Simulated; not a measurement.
# BP: stress in a strained cell

BP is deformed so: zz strain of -1 %. What stress and forces result, by LAPW, PAW and all-electron datasets made for the crystal?

Method: DFT LDA, scalar-relativistic.

### Step 1. The starting structure

The structure is cubic, space group F-43m (No. 216). Conventional cell: a = 4.538 Å, b = 4.538 Å, c = 4.538 Å, α = 90.00°, β = 90.00°, γ = 90.00°. B (site symmetry -43m) is surrounded by 4 P at 1.97 Å. P (site symmetry -43m) is surrounded by 4 B at 1.97 Å.

As a file:

```cif
data_structure
_symmetry_space_group_name_H-M 'F-43m'
_symmetry_Int_Tables_number 216
_cell_length_a 4.5380
_cell_length_b 4.5380
_cell_length_c 4.5380
_cell_angle_alpha 90.000
_cell_angle_beta 90.000
_cell_angle_gamma 90.000
_cell_volume 93.45
loop_
_atom_site_label
_atom_site_type_symbol
_atom_site_symmetry_multiplicity
_atom_site_Wyckoff_symbol
_atom_site_fract_x
_atom_site_fract_y
_atom_site_fract_z
_atom_site_occupancy
B1 B 4 a 0.00000 0.00000 0.00000 1
P1 P 4 c 0.25000 0.25000 0.25000 1
```

The file gives the conventional cell by its symmetry; the runs use the cell typed in the input.

Atoms are numbered in the order of the input: B1, P2.

### Step 2. After the deformation

Space group F-43m before, I-4m2 after.

### Step 3. Full-potential LAPW

The input, input.yaml:

```yaml
crystal:
  lattice:
    - [0.0, 2.269, 2.24631]
    - [2.269, 0.0, 2.24631]
    - [2.269, 2.269, 0.0]
  atoms:
    - { symbol: B, position: [0.0, 0.0, 0.0] }
    - { symbol: P, position: [0.75, 0.75, 0.75] }
kpoints:
  mp_grid: { grid: [12, 12, 12] }
  band_path:
    path:
      - [0.0, 0.0, 0.0]
      - [0.0, 0.5, 0.5]
      - [0.25, 0.75, 0.5]
      - [0.0, 0.5, 0.0]
      - [0.0, 0.0, 0.0]
      - [0.5, 0.5, 0.0]
      - [0.3775380063, 0.6224619937, 0.0]
      - [-0.3775380063, 0.3775380063, 0.0]
      - [0.0, 0.0, 0.0]
    npoints: 5
scf:
  occupations: { method: fermi_dirac, width: 0.08 }
hamiltonian:
  xc: lda
  pseudopotentials: { kind: all_electron, lapw: { basis_error: 0.0005 } }
output:
  forces: true
  stress: true
  eigenvalues: true
```

Launch:

```console
> dft run input.yaml --threads 1 --pin off --max-ram 3072MiB --backend cpu --events-out ev --progress --plain --runs-dir out
```

The log of the run (excerpt; [...] marks lines left out):

```text
LAPW: plane waves up to 9.084 Å⁻¹, error target 5.0e-4 eV per atom; small_component_spin mean_spin; B in spheres of 0.905 Å, 5 of its electrons in bands, Dirac shells []; P in spheres of 1.053 Å, 13 of its electrons in bands, Dirac shells []
[...]
Pseudopotentials: kind: all_electron
Pseudopotential: B, LAPW, valence charge 5, Koelling and Harmon's equation, gaussian nucleus
Pseudopotential: P, LAPW, valence charge 13, Koelling and Harmon's equation, gaussian nucleus
Functional definition: SPW92
[...]
Crystal: 2 atoms, lattice volume = 23.130 Å³
Basis set: ecut = 314.3969249750543 eV, 283 PW (Γ), exchange–correlation at level 2
Bands: 13, of which v1, the nominal top of the filled ones, is band 9 counted from 1 (8 counted from 0)
Symmetry: 8 space group operations
Space group: I-4m2 (ITA 119), of the structure as read, at distance tolerance 2.8e-5 Å
k-points: 163 of 1728 (time reversal used)
[...]
SCF iter   1: F=—  HF=-9951.132224 eV  |F-HF|=—  |Δ(HF+E_count)|=         —  Δρ=8.98e-2  dr2=2.11e0  ethr=1.17e-2  ⟨swp⟩=2.0  Hψ=15783  notcnv=0
[...]
the basis was enlarged: its passes take 2.0 MiB over the memory plan, 1 of 1 planned eigensolver slots
[...]
SCF iter   6: F=-9950.316918 eV  HF=-9950.316918 eV  |F-HF|=5.04e-10  |Δ(HF+E_count)|=   2.97e-8  Δρ=9.32e-6  dr2=9.39e-9  ethr=1.33e-8  ⟨swp⟩=2.4  Hψ=5332  notcnv=0
[...]
NSCF: frozen V_eff on 41 k-points
SCF converged after 6 iterations
Free energy (F): -9950.316918 eV
[...]
E sigma→0 (E₀):  -9950.316914 eV
Entropy (-TS):   -0.000009 eV (-0.005 meV/atom)
Fermi energy:    10.704211 eV
[...]
--- Forces (eV/Å), atoms counted from 1 ---
  atom   1  B     -0.00000000     0.00000000     0.00000000
  atom   2  P      0.00000000     0.00000000    -0.00000000
[...]
--- Stress (GPa, compression-positive) ---
       -4.545459      -0.000000       0.000000
       -0.000000      -4.545459       0.000000
        0.000000       0.000000      -1.874407
  P = ⅓ Tr σ = -3.6551 GPa (-36.551 kbar)
--- Band table (eV; the first three rows and the last of 163) ---
  k-point 0: bands = ["-160.5988", "-157.1907", "-108.5332", "-108.5323", "-108.5323", "-5.3415", "10.1099", "10.1099", "10.2072", "13.4989", "13.5546", "13.5546", "17.6465"]
[...]
```

It took 12 s on 1 thread of Intel Xeon 6975P-C (Granite Rapids), shared host; peak memory 0.4 GiB.

In short: pressure -3.66 GPa; gap 1.02 eV, indirect from Γ to Γ–M.

### Step 4. PAW with frozen cores

The input, input.yaml:

```yaml
crystal:
  lattice:
    - [0.0, 2.269, 2.24631]
    - [2.269, 0.0, 2.24631]
    - [2.269, 2.269, 0.0]
  atoms:
    - { symbol: B, position: [0.0, 0.0, 0.0] }
    - { symbol: P, position: [0.75, 0.75, 0.75] }
kpoints:
  mp_grid: { grid: [12, 12, 12] }
scf:
  occupations: { method: fermi_dirac, width: 0.08 }
hamiltonian:
  xc: lda
  pseudopotentials: { kind: paw }
output:
  forces: true
  stress: true
  eigenvalues: true
  efg: { contact_densities: true }
```

Launch:

```console
> dft run input.yaml --threads 1 --pin off --max-ram 3072MiB --backend cpu --events-out ev --progress --plain --runs-dir out
```

The log of the run (excerpt; [...] marks lines left out):

```text
[...]
Pseudopotentials: kind: paw
Pseudopotential: B, paw, valence charge 3, recommended cutoff 420 eV (normal)
Pseudopotential: P, paw, valence charge 5, recommended cutoff 420 eV (normal)
Functional definition: SPW92
[...]
Crystal: 2 atoms, lattice volume = 23.130 Å³
Basis set: ecut = 420 eV, 459 PW (Γ)
Bands: 8, of which v1, the nominal top of the filled ones, is band 4 counted from 1 (3 counted from 0)
Symmetry: 8 space group operations
Space group: I-4m2 (ITA 119), of the structure as read, at distance tolerance 2.8e-5 Å
k-points: 163 of 1728 (time reversal used)
[...]
SCF iter   1: F=—  HF=-876.632111 eV  |F-HF|=—  |Δ(HF+E_count)|=         —  Δρ=5.36e-3  dr2=5.36e-3  ethr=1.77e-3  ⟨swp⟩=6.1  Hψ=12084  notcnv=0
[...]
SCF iter   6: F=-876.630961 eV  HF=-876.630961 eV  |F-HF|=5.08e-9  |Δ(HF+E_count)|=   6.99e-8  Δρ=5.34e-6  dr2=7.43e-9  ethr=1.25e-9  ⟨swp⟩=6.9  Hψ=7368  notcnv=0
[...]
Entropy (-TS):   -0.000009 eV (-0.005 meV/atom)
Fermi energy:    9.753446 eV
[...]
--- Forces (eV/Å), atoms counted from 1 ---
  atom   1  B     -0.00000000     0.00000000     0.00000000
  atom   2  P      0.00000000    -0.00000000     0.00000000
[...]
--- Stress (GPa, compression-positive) ---
       -4.525622       0.000000      -0.000000
       -0.000000      -4.525622       0.000000
       -0.000000       0.000000      -1.855704
  P = ⅓ Tr σ = -3.6356 GPa (-36.356 kbar)
--- PAW observables at the nuclei: V_zz in 10²¹ V/m², potentials from the cell's mean, atoms counted from 1 ---
  atom   1  B  V_zz =    -0.011177   η = 0.0000   by run symmetry: allowed
            electrostatic potential = -326.325589 V   contact ρ = 475.356785 e/Å³
  atom   2  P  V_zz =    -0.048192   η = 0.0000   by run symmetry: allowed
            electrostatic potential = -1495.990124 V   contact ρ = 15875.663870 e/Å³
--- Band table (eV; the first three rows and the last of 163) ---
  k-point 0: bands = ["-6.2920", "9.1599", "9.1599", "9.2571", "12.5477", "12.6034", "12.6034", "16.6946"]
[...]
```

Run time: 2.1 s. Hardware: 1 thread of Intel Xeon 6975P-C (Granite Rapids), shared host; peak memory 0.41 GiB.

This run gives: pressure -3.64 GPa; gap on the k mesh 1.02 eV; Vzz B1 -0.01 (η = 0.00), P2 -0.05 (η = 0.00) (10²¹ V/m²).

### Step 5. Datasets made for this crystal

Edit input.yaml of step 4 so:

```diff
@@ -14,3 +14,3 @@
   xc: lda
-  pseudopotentials: { kind: paw }
+  pseudopotentials: { kind: all_electron, datasets: crystal }
 output:
```

Launch:

```console
> dft run input.yaml --threads 1 --pin off --max-ram 3072MiB --backend cpu --events-out ev --progress --plain --runs-dir out
```

The log of the run:

```text
hamiltonian.pseudopotentials.datasets: crystal makes datasets for this crystal and solves the spheres of its atoms anew in each pass: cutoff 300.0 eV, the density's 1200.0 eV; for an error of 0.50 meV an atom under PBE, 1.0 meV for the cell; an energy difference from a run of another recipe may be off by several times the error for the cell, under r2SCAN by more, where some 0.1 meV an atom stays at smaller errors; B in spheres of 0.937 Å, 3 of its electrons in bands; P in spheres of 1.016 Å, 5 of its electrons in bands, 8 on its site; only band paths and densities of states list, in semicore columns, the levels of the semicore shells that are solved separately: 2s of P, 2p of P
Engine: dft
Pseudopotentials: kind: all_electron
Pseudopotential: B, paw, valence charge 3, recommended cutoff 300 eV (normal), Koelling and Harmon's equation, gaussian nucleus
Pseudopotential: P, paw, valence charge 13, recommended cutoff 300 eV (normal), Koelling and Harmon's equation, gaussian nucleus
Functional definition: SPW92
  exchange = slater_x
  correlation = pw_c
Crystal: 2 atoms, lattice volume = 23.130 Å³
Basis set: ecut = 300 eV, 283 PW (Γ)
Bands: 8, of which v1, the nominal top of the filled ones, is band 4 counted from 1 (3 counted from 0)
Symmetry: 8 space group operations
Space group: I-4m2 (ITA 119), of the structure as read, at distance tolerance 2.8e-5 Å
k-points: 163 of 1728 (time reversal used)
Non-local potential: B, projectors of the file, l = 0: 1, l = 1: 1
Non-local potential: P, projectors of the file, l = 0: 1, l = 1: 1
PAW form: soft (Blöchl's): semilocal exchange-correlation on the pseudo side does not see the compensation charge
PAW one-centre angular grid: B, 110 points (default); XC on its mesh's 1955 points in the sphere
PAW one-centre angular grid: P, 110 points (default); XC on its mesh's 1891 points in the sphere
Initial density: superposition of atomic densities (neutral atoms: chi_scale 0, normalization atom)
Initial wavefunctions: pseudopotential atomic-orbital guess
Functional: x = slater, c = lda
iter 1 solved again at ethr=2.56e-2 eV; its pass at ethr=1.00e-1 eV (dr2=2.04e0 eV) is discarded
SCF iter   1: F=—  HF=-9950.895010 eV  |F-HF|=—  |Δ(HF+E_count)|=         —  Δρ=9.53e-2  dr2=2.27e0  ethr=2.56e-2  ⟨swp⟩=2.1  Hψ=7759  notcnv=0
preconditioner: auto → none  [insulator: Δε(μ)=1.775 eV  Ē_g=12.990 eV  σ=0.080 eV  W_gap=1.00  n_scr=0 (ndim 8)  ℏωp=21.8 eV  f_vac=0.000  D(μ)=0.00/eV (n_scr^D=0)  ε∞_Penn≈3.8]
iter 2 solved again at ethr=1.75e-3 eV; its pass at ethr=2.56e-2 eV (dr2=1.40e-1 eV) is discarded
SCF iter   2: F=—  HF=-9950.324258 eV  |F-HF|=—  |Δ(HF+E_count)|=   5.71e-1  Δρ=2.97e-2  dr2=1.48e-1  ethr=1.75e-3  ⟨swp⟩=2.8  Hψ=5928  notcnv=0  defer=7
SCF iter   3: F=—  HF=-9950.313959 eV  |F-HF|=—  |Δ(HF+E_count)|=   1.03e-2  Δρ=1.06e-2  dr2=1.96e-2  ethr=1.75e-3  ⟨swp⟩=2.8  Hψ=2776  notcnv=0  defer=1
SCF iter   4: F=—  HF=-9950.315929 eV  |F-HF|=—  |Δ(HF+E_count)|=   1.97e-3  Δρ=1.92e-3  dr2=4.27e-4  ethr=2.46e-4  ⟨swp⟩=2.2  Hψ=3415  notcnv=0  defer=4
SCF iter   5: F=—  HF=-9950.317338 eV  |F-HF|=—  |Δ(HF+E_count)|=   1.41e-3  Δρ=3.21e-4  dr2=1.77e-5  ethr=5.34e-6  ⟨swp⟩=3.0  Hψ=3344  notcnv=0
SCF iter   6: F=—  HF=-9950.317345 eV  |F-HF|=—  |Δ(HF+E_count)|=   7.10e-6  Δρ=7.00e-5  dr2=2.24e-7  ethr=2.21e-7  ⟨swp⟩=2.1  Hψ=1996  notcnv=0
SCF iter   7: F=-9950.317347 eV  HF=-9950.317347 eV  |F-HF|=2.37e-8  |Δ(HF+E_count)|=   2.39e-6  Δρ=1.18e-5  dr2=3.32e-8  ethr=2.80e-9  ⟨swp⟩=3.0  Hψ=2615  notcnv=0
SCF 1 converged in 7 iterations: F = -9950.317340 eV  dr2 = 3.32e-8
  Residual-converged pass: ⟨swp⟩=3.6  Hψ=2741  notcnv=0  max |occ|·‖R‖ = 5.2e-6 eV (tolerance 5.3e-6 eV)  dr2=3.70e-8  dr2_onsite=1.89e-8  max |Δocc| = 1.7e-9
SCF converged after 7 iterations
Free energy (F): -9950.317340 eV
Harris-Foulkes:  -9950.317340 eV  (|F-HF|=2.37e-8)
Internal energy: -9950.317331 eV  (E = F + TS)
E sigma→0 (E₀):  -9950.317335 eV
Entropy (-TS):   -0.000009 eV (-0.005 meV/atom)
Past the cutoff: the bands carry plane waves up to 1.75 times it, of which those up to 1.5 times it add -0.000320 eV an atom, each by itself; the spheres take 0.000146 eV an atom off the energy for waves past 1.75 times it
By the cutoff:   a pressure is off by up to 0.007 GPa (1.2 times the spheres' own share and the shells' term, over an atom's volume, and 0.004 GPa: a bound that held against runs at twice the plane waves)
Past the cutoffs: a stress includes 0.0037 GPa for waves and charges beyond them, in addition to the slope of what the spheres take
In the spheres:  the bands' charges fall short by 3.9e-6 e at most (sound up to 1e-3), those of shells solved beside the bands by 9.6e-9 e (sound up to 5e-4)
Fermi energy:    10.704186 eV
--- Per-component energies (eV) ---
  The terms above E_closure are by the made datasets' own strengths, without shells solved beside the bands.
--- Forces (eV/Å), atoms counted from 1 ---
  atom   1  B     -0.00000000     0.00000000    -0.00000000
  atom   2  P      0.00000000     0.00000000     0.00000000
  max |Σ_I F_I| component: 1.39e-16 eV/Å
--- Stress (GPa, compression-positive) ---
       -4.549953       0.000000       0.000000
        0.000000      -4.549953       0.000000
        0.000000       0.000000      -1.878782
  P = ⅓ Tr σ = -3.6596 GPa (-36.596 kbar)
  It holds what live shells' own plane waves past their cutoff add
--- PAW observables at the nuclei: V_zz in 10²¹ V/m², potentials from the cell's mean, atoms counted from 1 ---
  atom   1  B  V_zz =    -0.009756   η = 0.0000   by run symmetry: allowed
            electrostatic potential = -324.341772 V   contact ρ = 475.387802 e/Å³
  atom   2  P  V_zz =    -0.047644   η = 0.0000   by run symmetry: allowed
            electrostatic potential = -1492.685997 V   contact ρ = 15888.358583 e/Å³
--- Band table (eV; the first three rows and the last of 163) ---
  k-point 0: bands = ["-5.3415", "10.1098", "10.1098", "10.2071", "13.4989", "13.5546"]
  k-point 1: bands = ["-5.2153", "9.1835", "9.8930", "9.9646", "13.7978", "13.8484"]
  k-point 2: bands = ["-4.8401", "7.3083", "9.4343", "9.5176", "14.1485", "14.4432"]
  k-point 162: bands = ["-0.3975", "1.6686", "5.9332", "5.9332", "11.3544", "11.5897"]
```

It took 5.7 s on 1 thread of Intel Xeon 6975P-C (Granite Rapids), shared host; peak memory 0.5 GiB.

Read from it: pressure -3.66 GPa; gap on the k mesh 1.02 eV; Vzz B1 -0.01 (η = 0.00), P2 -0.05 (η = 0.00) (10²¹ V/m²).

### Step 6. Stress and forces compared

Stress (GPa, compression positive):

```
          method     xx     yy     zz    yz    xz    xy
            LAPW  -4.55  -4.55  -1.87  0.00  0.00  0.00
             PAW  -4.53  -4.53  -1.86  0.00  0.00  0.00
crystal datasets  -4.55  -4.55  -1.88  0.00  0.00  0.00
```

| method | pressure (GPa) | gap on the k mesh (eV) | Vzz B1 (10²¹ V/m²) | Vzz P2 (10²¹ V/m²) | SCF cycles, all passes |
| --- | --- | --- | --- | --- | --- |
| LAPW | -3.66 | 1.02 | – | – | 6 |
| PAW | -3.64 | 1.02 | -0.01 | -0.05 | 6 |
| crystal datasets | -3.66 | 1.02 | -0.01 | -0.05 | 7 |

### Step 7. Results

| quantity | value |
| --- | --- |
| pressure | LAPW -3.66, PAW -3.64, crystal datasets -3.66 GPa |
| largest shear or deviatoric stress (LAPW) | 1.78 GPa |

**Reading.** The largest part of the stress beyond the pressure is 1.78 GPa in size, in the zz component; the atoms are carried along and not relaxed. No run of the undeformed cell stands beside it, so the pressure holds what the given cell had before the change. PAW: stress within 0.02 GPa of LAPW. Crystal datasets: stress within 0.01 GPa of LAPW.
